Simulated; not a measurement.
# NaIrOs3: from a guess to a relaxed structure, part 2 of 2

Where does this trial cell of NaIrOs3 go when cell and atoms are let free?

DFT PBE, scalar-relativistic, plane waves, PAW. Earlier steps stand in the parts before.

### 4 Spin check on a coarse mesh

input.yaml

```yaml
crystal:
  lattice:
    - [4.7566374161, 0.0, 0.0]
    - [0.0, 4.7566374161, 0.0]
    - [0.0, 0.0, 4.7566374161]
  atoms:
    - { symbol: Na, position: [0.0, 0.0, 0.0] }
    - { symbol: Os, position: [0.0, 0.5, 0.5], spin: 1.0 }
    - { symbol: Os, position: [0.5, 0.5, 0.0], spin: 1.0 }
    - { symbol: Os, position: [0.5, 0.0, 0.5], spin: 1.0 }
    - { symbol: Ir, position: [0.5, 0.5, 0.5], spin: 1.0 }
basis:
  ecutwfc: 420
kpoints:
  mp_grid: { grid: [4, 4, 4] }
hamiltonian:
  xc: pbe
scf:
  occupations: { method: gaussian, width: 0.1 }
  lower_state_search: "off"
output:
  forces: true
  stress: true
  eigenvalues: true
  populations: true
magnetization:
  spin_polarized: true
```

Launch:

```bash
> dft run input.yaml --threads 1 --pin off --max-ram 2048MiB --backend cpu --events-out ev --progress --plain --runs-dir out
```

Output, shortened:

```text
[...]
SCF converged after 19 iterations
Magnetization: -0.0000 μB (37.0000 up, 37.0000 down)
Absolute magnetization: 0.0000 μB (∫|ρ↑−ρ↓|, with the PAW one-centre terms)
Spin contamination: 0.0000 ħ² per cell (⟨S²⟩ above its minimum at these occupations)
Per-site moments (μB) at R_I (Å): [(4.6332197843714505e-8, 1.3874233611851117), (-2.604805520934035e-6, 0.9810564670706251), (-2.604805520907421e-6, 0.9810564670706251), (-2.6048055210049933e-6, 0.9810564670706251), (1.3819691962898618e-7, 0.9810564670706251)]
Free energy (F): -47564.976669 eV
[...]
E sigma→0 (E₀):  -47564.962931 eV
Entropy (-TS):   -0.027476 eV (-5.495 meV/atom)
Fermi energy:    12.811059 eV
[...]
--- Forces (eV/Å), atoms counted from 1 ---
  atom   1  Na    -0.00000000    -0.00000000     0.00000000
  atom   2  Os     0.00000000     0.00000000     0.00000000
  atom   3  Os    -0.00000000    -0.00000000     0.00000000
  atom   4  Os    -0.00000000    -0.00000000     0.00000000
  atom   5  Ir     0.00000000    -0.00000000     0.00000000
[...]
--- Stress (GPa, compression-positive) ---
        0.008675       0.000000       0.000000
        0.000000       0.008675       0.000000
        0.000000       0.000000       0.008675
  P = ⅓ Tr σ = 0.0087 GPa (0.087 kbar)
--- Band table (eV; the first three rows and the last of 20) ---
[...]
--- Löwdin populations: 5 sites ---
  site symbol       q [e]    m [muB]
     0     Na      8.5679     0.0000
     1     Os     16.0244    -0.0000
     2     Os     16.0244    -0.0000
     3     Os     16.0244    -0.0000
     4     Ir     16.7697     0.0000
  spilling = 0.007960 (of n_electrons = 74.000000)
```

Run time: 11 s. Hardware: 1 thread of Arm Neoverse V2, shared host; peak memory 0.39 GiB.

Per atom:

```csv
atom,Löwdin electrons
Na1,8.57
Os2,16.02
Os3,16.02
Os4,16.02
Ir5,16.77
```

The Löwdin counts miss 0.59 of the 74 electrons, which the atomic orbitals do not span, so they are no charges.

The same cell is solved with trial moments on Ir and Os. The largest site moment that stays is 0.00 μB and the cell's total 0.00 μB. The workflow keeps spin only above 0.25 μB on a site, so the next run goes without spin.

### 5 Relaxation on the finer mesh

The end of the coarse run is made exact in the group found at a tolerance of 0.06 Å and reduced to its primitive cell.

input.yaml

```yaml
crystal:
  lattice:
    - [4.7566374161, 0.0, 0.0]
    - [0.0, 4.7566374161, 0.0]
    - [0.0, 0.0, 4.7566374161]
  atoms:
    - { symbol: Na, position: [0.0, 0.0, 0.0] }
    - { symbol: Os, position: [0.0, 0.5, 0.5] }
    - { symbol: Os, position: [0.5, 0.5, 0.0] }
    - { symbol: Os, position: [0.5, 0.0, 0.5] }
    - { symbol: Ir, position: [0.5, 0.5, 0.5] }
basis:
  ecutwfc: 420
kpoints:
  mp_grid: { grid: [8, 8, 8] }
hamiltonian:
  xc: pbe
scf:
  occupations: { method: gaussian, width: 0.1 }
output:
  forces: true
  stress: true
  eigenvalues: true
relax:
  adjacent_minimum: "off"
  f_tol: 0.01
  max_steps: 80
  cell: { stress_tol: 0.05 }
```

Launch:

```bash
> dft run input.yaml --threads 1 --pin off --max-ram 2048MiB --backend cpu --events-out ev --progress --plain --runs-dir out
```

Output, shortened:

```text
Warning: RAYON_NUM_THREADS=1 ignored (pool sized by the plan → 1); use --threads N
[...]
[... 5 set-up lines as earlier in the session ...]
[...]
Crystal: 5 atoms, lattice volume = 107.622 Å³
Basis set: ecut = 420 eV, 2103 PW (Γ), exchange–correlation on 64×64×64 points (8 copies of the dense FFT grid, shifted against one another)
Bands: 45, of which v1, the nominal top of the filled ones, is band 37 counted from 1 (36 counted from 0)
[... 1 set-up line as earlier in the session ...]
Space group: Pm-3m (ITA 221), of the structure as read, at distance tolerance 4.8e-5 Å
k-points: 35 of 512
[...]
--- Stress (GPa, compression-positive) ---
       -0.007927       0.000000      -0.000000
        0.000000      -0.007927       0.000000
       -0.000000       0.000000      -0.007927
  P = ⅓ Tr σ = -0.0079 GPa (-0.079 kbar)
--- Band table (eV; the first three rows and the last of 35) ---
[...]
--- Relaxed structure (3 steps of the walk, 3 accepted, 1 SCFs on fresh bases) ---
  F+E_penalty+E_count = -47564.77213734 eV   max|allowed force component| = 1.796e-29 eV/Å   (the final SCF, on the basis selected at the relaxed cell)
  cell:  # Å, volume = 108.2808 Å³
    - [4.766326611004766, -3.2098832406453924e-35, 1.283953296258157e-34]
    - [9.62964972193618e-35, 4.766326611004766, 0.0]
    - [1.283953296258157e-34, 0.0, 4.766326611004766]
  atoms:
    - { symbol: Na, position: [-2.3355165229715785e-36, 1.7977677974358786e-36, 1.845216214385348e-37] }
    - { symbol: Os, position: [-1.5816138939625436e-38, 0.5, 0.5] }
    - { symbol: Os, position: [0.5, 0.5, 2.6360231631008394e-38] }
    - { symbol: Os, position: [0.5, -3.901314281456649e-37, 0.5] }
    - { symbol: Ir, position: [0.5, 0.5, 0.5] }
```

It took 34 s on 1 thread of Arm Neoverse V2, shared host; peak memory 0.44 GiB.

The steps of the relaxation:

| step | E - E(step 1) (eV/cell) | largest force component (eV/Å) | pressure (GPa) | volume (Å³) |
| --- | --- | --- | --- | --- |
| 1 | 0.0000 | 0.0000 | 0.84 | 107.62 |
| 2 | -0.0006 | 0.0000 | -0.55 | 108.72 |
| 3 | -0.0015 | 0.0000 | -0.01 | 108.28 |
| 4 | -0.0017 | 0.0000 | -0.01 | 108.28 |

Step 1 is the start. Step 4 repeats the geometry before it on a plane-wave basis chosen anew for that cell, so its energy need not be comparable with the rows above.

|  | before | after | change |
| --- | --- | --- | --- |
| a (Å) | 4.757 | 4.766 | +0.2 % |
| b (Å) | 4.757 | 4.766 | +0.2 % |
| c (Å) | 4.757 | 4.766 | +0.2 % |
| volume (Å³/atom) | 21.52 | 21.66 | +0.6 % |
| shortest distance (Å) | 2.378 | 2.383 | +0.2 % |
| space group (0.01 Å) | Pm-3m | Pm-3m | same |

Forces and stress were held to the start's 48 operations: a distortion of lower symmetry was not tested.

### 6 Changed: occupations.method tetrahedron_uncorrected, width left out

input.yaml

```yaml
crystal:
  lattice:
    - [4.766326611, 0.0, 0.0]
    - [0.0, 4.766326611, 0.0]
    - [0.0, 0.0, 4.766326611]
  atoms:
    - { symbol: Na, position: [0.0, 0.0, 0.0] }
    - { symbol: Os, position: [0.0, 0.5, 0.5] }
    - { symbol: Os, position: [0.5, 0.5, 0.0] }
    - { symbol: Os, position: [0.5, 0.0, 0.5] }
    - { symbol: Ir, position: [0.5, 0.5, 0.5] }
basis:
  ecutwfc: 420
kpoints:
  mp_grid: { grid: [8, 8, 8] }
hamiltonian:
  xc: pbe
scf:
  occupations: { method: tetrahedron_uncorrected }
output:
  forces: true
  eigenvalues: true
  stress: true
```

Launch:

```bash
> dft run input.yaml --threads 1 --pin off --max-ram 2048MiB --backend cpu --events-out ev --progress --plain --runs-dir out
```

Output, shortened:

```text
Warning: RAYON_NUM_THREADS=1 ignored (pool sized by the plan → 1); use --threads N
[...]
[... 5 set-up lines as earlier in the session ...]
[...]
Crystal: 5 atoms, lattice volume = 108.281 Å³
Basis set: ecut = 420 eV, 2103 PW (Γ), exchange–correlation on 64×64×64 points (8 copies of the dense FFT grid, shifted against one another)
Bands: 45, of which v1, the nominal top of the filled ones, is band 37 counted from 1 (36 counted from 0)
[... 2 set-up lines as earlier in the session ...]
k-points: 35 of 512
[...]
SCF iter   1: F=—  HF=-47564.732903 eV  |F-HF|=—  |Δ(HF+E_count)|=         —  Δρ=2.03e-2  dr2=2.03e-1  ethr=1.77e-3  ⟨swp⟩=6.0  Hψ=5284  notcnv=0
[...]
SCF iter   8: F=-47564.700691 eV  HF=-47564.700691 eV  |F-HF|=5.43e-8  |Δ(HF+E_count)|=   5.80e-8  Δρ=7.03e-6  dr2=9.21e-8  ethr=1.35e-10  ⟨swp⟩=6.0  Hψ=5849  notcnv=0
[...]
SCF converged after 8 iterations
Free energy (F): -47564.700691 eV
[...]
E sigma→0 (E₀):  -47564.700691 eV
Entropy (-TS):   -0.001326 eV (-0.265 meV/atom)
Fermi energy:    12.673173 eV
[...]
--- Forces (eV/Å), atoms counted from 1 ---
  atom   1  Na    -0.00000000     0.00000000     0.00000000
  atom   2  Os     0.00000000    -0.00000000     0.00000000
  atom   3  Os     0.00000000    -0.00000000     0.00000000
  atom   4  Os     0.00000000    -0.00000000     0.00000000
  atom   5  Ir     0.00000000    -0.00000000    -0.00000000
[...]
--- Stress (GPa, compression-positive) ---
        0.034252      -0.000000       0.000000
        0.000000       0.034252       0.000000
       -0.000000       0.000000       0.034252
  P = ⅓ Tr σ = 0.0343 GPa (0.343 kbar)
--- Band table (eV; the first three rows and the last of 35) ---
[...]
```

Wall time 7.3 s (1 thread of Arm Neoverse V2, shared host); peak memory 0.42 GiB.

```csv
run,ending,energy change,pressure (GPa),gap (eV),force (eV/Å),cycles,time
step 5,converged,0,0.0,0.00,0.00,-,34 s
variant,converged,+10.0 meV/atom (σ→0),0.0,0.00,0.00,8,7.3 s
```

Changing the smearing moves the energy by +10.0 meV/atom (σ→0 values).

### 7 What came out

The summary covers parts 1 to 2. Changes of volume or cell count from the first structure of part 1.

| quantity | value |
| --- | --- |
| symmetry at the end (tolerance 0.05 Å) | space group Pm-3m (No. 221) |
| conventional cell | a = 4.766 Å, b = 4.766 Å, c = 4.766 Å, α = 90.00°, β = 90.00°, γ = 90.00° |
| volume | 21.66 Å³/atom |
| energy over the elements | +2.12 eV/atom |
| gap on the mesh | none (metal) |

The space group Pm-3m (No. 221) is kept, and the volume per atom grows by 47.5 % from the first guess. With a positive formation energy it can't be a ground state. No finished test with a distortion of lower symmetry is shown, so the end may be a saddle point. The runs treat Ir, Os without spin-orbit coupling. Other magnetic orders were not searched.
